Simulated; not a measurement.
# TePb: a line through an energy map, part 2 of 2

How does the energy of TePb (Fm-3m, No. 225; 2 atoms in the cell) vary with equal normal strain along x, y and z, at amplitude of mode 4 (20 cm⁻¹) = −0.088 Å?

DFT PBE, scalar-relativistic, plane waves, PAW. The steps go on from the part before.

## Step 5: Point (−0.088 Å, 0.83 %)

input.yaml

```yaml
crystal:
  lattice:
    - [0.0, 3.3120184296, 3.3120184296]
    - [3.3120184296, 0.0, 3.3120184296]
    - [3.3120184296, 3.3120184296, 0.0]
  atoms:
    - { symbol: Te, position: [0.5133952153, 0.4866047847, 0.4866047847] }
    - { symbol: Pb, position: [-0.008249177, 0.008249177, 0.008249177] }
basis:
  ecutwfc: 420
kpoints:
  mp_grid: { grid: [8, 8, 8] }
hamiltonian:
  xc: pbe
scf:
  occupations: { method: gaussian, width: 0.05 }
output:
  forces: true
  stress: true
  eigenvalues: true
  write_density: true
  write_potential: true
  elf: true
  volumetric_format: npy
```

Run with:

```
dft run input.yaml --threads 1 --pin off --max-ram 2048MiB --backend cpu --events-out ev --progress --plain --runs-dir out
```

Output:

```text
Warning: RAYON_NUM_THREADS=1 ignored (pool sized by the plan → 1); use --threads N
Engine: dft, x86_64-unknown-linux-gnu
Pseudopotentials: kind: paw
Pseudopotential: Te, paw, valence charge 16, recommended cutoff 420 eV (normal), Te.paw
Pseudopotential: Pb, paw, valence charge 14, recommended cutoff 420 eV (normal), Pb.paw
Functional definition: PBE
  parameter kappa = 0.804
  parameter beta = 0.06672455060314922
  exchange = pbe_x(kappa = kappa, mu = beta*pi^2/3)
  correlation = pbe_c(beta = beta)
Crystal: 2 atoms, lattice volume = 72.662 Å³
Basis set: ecut = 420 eV, 1411 PW (Γ), exchange–correlation on 64×64×64 points (8 copies of the dense FFT grid, shifted against one another)
Bands: 19, of which v1, the nominal top of the filled ones, is band 15 counted from 1 (14 counted from 0)
Symmetry: 8 space group operations
Space group: I4mm (ITA 107), of the structure as read, at distance tolerance 4.2e-5 Å
k-points: 59 of 512 (time reversal used)
Non-local potential: Te, projectors of the file, l = 0: 2, l = 1: 2, l = 2: 2, l = 3: 2
Non-local potential: Pb, projectors of the file, l = 0: 2, l = 1: 2, l = 2: 2, l = 3: 2
PAW form: soft (Blöchl's): semilocal exchange-correlation on the pseudo side does not see the compensation charge
PAW one-centre angular grid: Te, 590 points (default); XC on 64 Gauss nodes
PAW one-centre angular grid: Pb, 590 points (default); XC on 64 Gauss nodes
Initial density: superposition of atomic densities (neutral atoms: chi_scale 0, normalization atom), corrected by the library's trained network
Initial wavefunctions: pseudopotential atomic-orbital guess
Functional: x = pbe(κ = 0.804, μ = 0.2195149727645171), c = pbe(β = 0.06672455060314922)
SCF iter   1: F=—  HF=-18887.182229 eV  |F-HF|=—  |Δ(HF+E_count)|=         —  Δρ=6.46e-4  dr2=4.75e-4  ethr=1.77e-3  ⟨swp⟩=6.6  Hψ=5768  notcnv=0
preconditioner: auto → none  [insulator: Δε(μ)=0.951 eV  Ē_g=14.524 eV  σ=0.050 eV  W_gap=1.00  n_scr=14 (ndim 8)  ℏωp=19.5 eV  f_vac=0.022  D(μ)=0.00/eV (n_scr^D=0)  ε∞_Penn≈2.8]
SCF iter   2: F=—  HF=-18887.180539 eV  |F-HF|=—  |Δ(HF+E_count)|=   1.69e-3  Δρ=4.08e-4  dr2=1.32e-4  ethr=1.58e-6  ⟨swp⟩=3.1  Hψ=2797  notcnv=0
SCF iter   3: F=—  HF=-18887.180527 eV  |F-HF|=—  |Δ(HF+E_count)|=   1.26e-5  Δρ=1.79e-4  dr2=1.63e-5  ethr=4.39e-7  ⟨swp⟩=2.0  Hψ=1668  notcnv=0
SCF iter   4: F=—  HF=-18887.180562 eV  |F-HF|=—  |Δ(HF+E_count)|=   3.51e-5  Δρ=7.17e-5  dr2=4.05e-6  ethr=5.44e-8  ⟨swp⟩=2.0  Hψ=2006  notcnv=0
SCF iter   5: F=—  HF=-18887.180560 eV  |F-HF|=—  |Δ(HF+E_count)|=   2.07e-6  Δρ=2.88e-5  dr2=5.48e-7  ethr=1.35e-8  ⟨swp⟩=2.0  Hψ=2006  notcnv=0
SCF iter   6: F=-18887.180560 eV  HF=-18887.180560 eV  |F-HF|=2.11e-8  |Δ(HF+E_count)|=   4.30e-7  Δρ=5.95e-6  dr2=3.31e-8  ethr=3.33e-10  ⟨swp⟩=8.4  Hψ=8926  notcnv=0
SCF 1 converged in 6 iterations: F = -18887.180560 eV  dr2 = 3.31e-8
SCF converged after 6 iterations
Free energy (F): -18887.180560 eV
Harris-Foulkes:  -18887.180560 eV  (|F-HF|=2.11e-8)
Internal energy: -18887.180560 eV  (E = F + TS)
E sigma→0 (E₀):  -18887.180560 eV
Fermi energy:    7.997333 eV
--- Per-component energies (eV) ---
  E_band       = -344.014141
  E_kinetic    = 466.565450
  E_local      = -2500.037407  (includes V_loc(G=0)·N_el)
  E_nonlocal   = 39.695566
  E_hartree    = 1298.929163
  E_xc         = -344.704224
  E_vxc        = -235.934134  (∫ρ·V_xc dr)
  E_paw        = -15066.420312  (= ΣΔE_a)
  E_vpaw       = -712.156462  (= ΣTr[D̂ρ^β])
  E_aug_tail   = -0.000150  (compensation charges beyond the density's cutoff)
  E_ewald      = -2781.208646
  E_smearing   = -0.000000  (= −TS)
  E_closure    = 0.000000  (closes the sum)
  Σ components = -18887.180560   (vs F -18887.180560, Δ=0.00e0)
--- Forces (eV/Å), atoms counted from 1 ---
  atom   1  Te     0.02497417    -0.00000000     0.00000000
  atom   2  Pb    -0.02489113     0.00000000     0.00000000
  max |Σ_I F_I| component: 8.30e-5 eV/Å
--- Stress (GPa, compression-positive) ---
       -0.326096       0.000000       0.000000
        0.000000      -0.893604       0.000000
        0.000000       0.000000      -0.893604
  P = ⅓ Tr σ = -0.7044 GPa (-7.044 kbar)
--- Band table (eV; the first three rows and the last of 59) ---
  k-point 0: bands = ["-28.3467", "-28.3426", "-28.3416", "-28.3416", "-28.3388", "-9.0530", "-9.0508", "-9.0497", "-9.0459", "-9.0459", "-3.8926", "1.8076", "6.4486", "6.4953", "6.4953", "11.4591", "11.4591", "11.5824", "13.5429"]
  k-point 1: bands = ["-28.3467", "-28.3426", "-28.3415", "-28.3415", "-28.3388", "-9.0543", "-9.0524", "-9.0485", "-9.0449", "-9.0443", "-3.7730", "1.4679", "6.4882", "6.5292", "6.6582", "10.7796", "10.9710", "11.0773", "13.3917"]
  k-point 2: bands = ["-28.3467", "-28.3425", "-28.3414", "-28.3414", "-28.3387", "-9.0580", "-9.0566", "-9.0467", "-9.0413", "-9.0398", "-3.4319", "0.6699", "6.5871", "6.6342", "6.9988", "9.7064", "10.0704", "10.1579", "13.6472"]
  k-point 58: bands = ["-28.3465", "-28.3427", "-28.3413", "-28.3413", "-28.3383", "-9.0828", "-9.0519", "-9.0403", "-9.0403", "-9.0310", "-2.3488", "-0.1453", "4.2821", "4.2821", "7.2674", "9.3787", "12.6366", "12.6366", "14.3759"]
```

It took 9.1 s on 1 thread of Intel Xeon Platinum 8488C (Sapphire Rapids), shared host; peak memory 0.39 GiB.

The maps below are laid out on this run's own conventional cell (a, b, c = 4.684, 4.684, 6.624 Å).

Density in a lattice plane of the grid's cell (edges 4.68 and 6.62 Å, at 0.000 of the third edge), which holds Te and Pb.

Values in e/Å³, 12 rows by 8 columns:
```
 3.28  1.30  0.19  0.05  0.03  0.05  0.19  1.29
 0.40  0.23  0.07  0.03  0.02  0.03  0.07  0.23
 0.14  0.10  0.05  0.02  0.01  0.02  0.05  0.10
 0.38  0.26  0.10  0.03  0.02  0.03  0.10  0.26
 3.31  0.92  0.24  0.06  0.03  0.06  0.24  0.91
17.05  4.09  0.37  0.09  0.04  0.09  0.37  4.09
 7.52  1.67  0.29  0.07  0.03  0.07  0.29  1.66
 0.62  0.39  0.14  0.04  0.02  0.04  0.14  0.40
 0.24  0.16  0.06  0.02  0.01  0.02  0.07  0.16
 0.60  0.32  0.08  0.03  0.02  0.03  0.08  0.32
 4.60  1.75  0.22  0.05  0.03  0.05  0.22  1.75
10.17  3.43  0.33  0.06  0.04  0.06  0.33  3.43
```
Columns run along the first of these edges and rows up along the second, over one cell in 8 and 12 even steps from the bottom left corner. Atoms in the plane (fractional): Te at (0.00, 0.49), Pb at (0.00, 0.01).

ELF in the same plane.

Values, 12 rows by 8 columns:
```
0.24 0.43 0.32 0.08 0.05 0.08 0.32 0.43
0.37 0.32 0.15 0.04 0.03 0.04 0.15 0.32
0.28 0.23 0.10 0.03 0.02 0.03 0.10 0.23
0.64 0.66 0.50 0.11 0.03 0.11 0.50 0.66
0.29 0.49 0.69 0.28 0.05 0.28 0.69 0.49
0.01 0.22 0.63 0.37 0.06 0.37 0.63 0.22
0.09 0.40 0.66 0.32 0.05 0.32 0.66 0.40
0.56 0.62 0.59 0.16 0.03 0.16 0.59 0.62
0.45 0.39 0.20 0.04 0.02 0.04 0.20 0.39
0.35 0.31 0.17 0.04 0.03 0.04 0.17 0.31
0.13 0.39 0.32 0.08 0.05 0.08 0.32 0.39
0.00 0.22 0.35 0.10 0.06 0.10 0.35 0.22
```
Columns run along the first of these edges and rows up along the second, over one cell in 8 and 12 even steps from the bottom left corner. Atoms in the plane (fractional): Te at (0.00, 0.49), Pb at (0.00, 0.01).

Both are smooth fields of the valence electrons: close to the nuclei they are not physical.

The highest ELF values outside the cores: 0.69 beside Te, off the lines to its neighbours, 1.4 Å from Te; 0.66 on the Te–Pb line, 1.3 Å from Te.

On the map this point reads 6 meV.

## Step 6: The run at (−0.088 Å, 1.67 %)

input.yaml

```yaml
crystal:
  lattice:
    - [0.0, 3.3396103713, 3.3396103713]
    - [3.3396103713, 0.0, 3.3396103713]
    - [3.3396103713, 3.3396103713, 0.0]
  atoms:
    - { symbol: Te, position: [0.5133952153, 0.4866047847, 0.4866047847] }
    - { symbol: Pb, position: [-0.008249177, 0.008249177, 0.008249177] }
basis:
  ecutwfc: 420
kpoints:
  mp_grid: { grid: [8, 8, 8] }
hamiltonian:
  xc: pbe
scf:
  occupations: { method: gaussian, width: 0.05 }
output:
  forces: true
  stress: true
  eigenvalues: true
```

Run with:

```
dft run input.yaml --threads 1 --pin off --max-ram 2048MiB --backend cpu --events-out ev --progress --plain --runs-dir out
```

Output, shortened:

```text
Warning: RAYON_NUM_THREADS=1 ignored (pool sized by the plan → 1); use --threads N
[...]
[... 4 set-up lines as earlier in the session ...]
[...]
Crystal: 2 atoms, lattice volume = 74.493 Å³
Basis set: ecut = 420 eV, 1459 PW (Γ), exchange–correlation on 64×64×64 points (8 copies of the dense FFT grid, shifted against one another)
Bands: 19, of which v1, the nominal top of the filled ones, is band 15 counted from 1 (14 counted from 0)
[... 2 set-up lines as earlier in the session ...]
k-points: 59 of 512 (time reversal used)
[...]
SCF iter   1: F=—  HF=-18887.169321 eV  |F-HF|=—  |Δ(HF+E_count)|=         —  Δρ=6.27e-4  dr2=4.53e-4  ethr=1.77e-3  ⟨swp⟩=6.6  Hψ=5756  notcnv=0
[...]
SCF iter   6: F=-18887.167720 eV  HF=-18887.167720 eV  |F-HF|=2.55e-8  |Δ(HF+E_count)|=   4.97e-7  Δρ=6.56e-6  dr2=4.00e-8  ethr=3.33e-10  ⟨swp⟩=4.8  Hψ=6062  notcnv=0
[...]
SCF converged after 6 iterations
Free energy (F): -18887.167720 eV
[...]
E sigma→0 (E₀):  -18887.167720 eV
Fermi energy:    7.655086 eV
[...]
--- Forces (eV/Å), atoms counted from 1 ---
  atom   1  Te    -0.00632475    -0.00000000     0.00000000
  atom   2  Pb     0.00641564     0.00000000     0.00000000
[...]
--- Stress (GPa, compression-positive) ---
       -1.182872       0.000000       0.000000
        0.000000      -1.693913       0.000000
        0.000000       0.000000      -1.693913
  P = ⅓ Tr σ = -1.5236 GPa (-15.236 kbar)
--- Band table (eV; the first three rows and the last of 59) ---
  k-point 0: bands = ["-28.6255", "-28.6215", "-28.6209", "-28.6209", "-28.6182", "-9.3895", "-9.3876", "-9.3866", "-9.3834", "-9.3834", "-4.0718", "1.3879", "6.1725", "6.2190", "6.2190", "11.0674", "11.0674", "11.1856", "13.2310"]
[...]
```

Run time: 6.4 s. Hardware: 1 thread of Intel Xeon Platinum 8488C (Sapphire Rapids), shared host; peak memory 0.41 GiB.

Energy on the map's scale: 18 meV.

## Step 7: The run at (−0.088 Å, 2.50 %)

input.yaml, as its differences from that of step 6:

```diff
@@ -2,5 +2,5 @@
   lattice:
-    - [0.0, 3.3396103713, 3.3396103713]
-    - [3.3396103713, 0.0, 3.3396103713]
-    - [3.3396103713, 3.3396103713, 0.0]
+    - [0.0, 3.3668738375, 3.3668738375]
+    - [3.3668738375, 0.0, 3.3668738375]
+    - [3.3668738375, 3.3668738375, 0.0]
   atoms:
```

Run with:

```
dft run input.yaml --threads 1 --pin off --max-ram 2048MiB --backend cpu --events-out ev --progress --plain --runs-dir out
```

Output, shortened:

```text
Warning: RAYON_NUM_THREADS=1 ignored (pool sized by the plan → 1); use --threads N
[...]
[... 4 set-up lines as earlier in the session ...]
[...]
Crystal: 2 atoms, lattice volume = 76.333 Å³
Basis set: ecut = 420 eV, 1459 PW (Γ), exchange–correlation on 64×64×64 points (8 copies of the dense FFT grid, shifted against one another)
Bands: 19, of which v1, the nominal top of the filled ones, is band 15 counted from 1 (14 counted from 0)
[... 2 set-up lines as earlier in the session ...]
k-points: 59 of 512 (time reversal used)
[...]
SCF iter   1: F=—  HF=-18887.147490 eV  |F-HF|=—  |Δ(HF+E_count)|=         —  Δρ=5.98e-4  dr2=3.95e-4  ethr=1.77e-3  ⟨swp⟩=6.6  Hψ=5739  notcnv=0
[...]
SCF iter   6: F=-18887.146042 eV  HF=-18887.146042 eV  |F-HF|=2.58e-8  |Δ(HF+E_count)|=   5.85e-7  Δρ=6.78e-6  dr2=4.29e-8  ethr=3.33e-10  ⟨swp⟩=4.8  Hψ=6009  notcnv=0
[...]
SCF converged after 6 iterations
Free energy (F): -18887.146042 eV
[...]
E sigma→0 (E₀):  -18887.146042 eV
Fermi energy:    7.329101 eV
[...]
--- Forces (eV/Å), atoms counted from 1 ---
  atom   1  Te    -0.03547845    -0.00000000     0.00000000
  atom   2  Pb     0.03557753     0.00000000     0.00000000
[...]
--- Stress (GPa, compression-positive) ---
       -1.931078       0.000000       0.000000
        0.000000      -2.390129       0.000000
        0.000000       0.000000      -2.390129
  P = ⅓ Tr σ = -2.2371 GPa (-22.371 kbar)
--- Band table (eV; the first three rows and the last of 59) ---
  k-point 0: bands = ["-28.8923", "-28.8884", "-28.8881", "-28.8881", "-28.8855", "-9.7138", "-9.7131", "-9.7103", "-9.7086", "-9.7086", "-4.2446", "0.9874", "5.9089", "5.9551", "5.9551", "10.6909", "10.6909", "10.8046", "12.9327"]
[...]
```

Run time: 12 s. Hardware: 1 thread of Intel Xeon Platinum 8488C (Sapphire Rapids), shared host; peak memory 0.41 GiB.

On the map this point reads 40 meV.

## Step 8: What came out

This closing draws on all 2 parts.

```
equal normal strain along x, y and z (%)  step  energy (meV)  slope (meV per %)  pressure (GPa)  band gap on the k-mesh (eV)  largest force on an atom (eV/Å)
                                   −2.50     –            63                −47            3.73                         0.78                            0.168
                                   −1.67     3            30                −31            2.42                         0.83                            0.129
                                   −0.83     –            11                −16            1.24                         0.88                            0.092
                                    0.00     4           2.7                 −3            0.21                         0.92                            0.058
                                    0.83     5             6                 10           −0.70                         0.95                            0.025
                                    1.67     6            18                 21           −1.52                         0.99                            0.006
                                    2.50     7            40                 31           −2.24                         1.02                            0.036
```

Energies count from the relaxed high-symmetry cell. Rows without a step come from runs not printed here or follow by symmetry. Slopes come from the forces (and the stress, where the cell changes), not from differences of energies.

**Reading.** Along the line the energy is lowest at 0.00 %, 2.7 meV from the zero. Energies and slopes round the minimum, fitted together, put the minimum at 0.183 %, with a curvature of about 15 meV per %². The highest point computed, at −2.50 %, lies 60 meV above the lowest. This is one cut through a surface in two coordinates; the map's lowest point lies off it. Spin-orbit coupling is left out, which matters for the bands of Pb, Te.

The gaps are Kohn-Sham values of a semilocal functional, not quasiparticle or optical gaps. Such gaps usually fall short of the measured ones; spin-orbit coupling, left out here, narrows gaps with Pb, Te, so the two errors partly cancel.
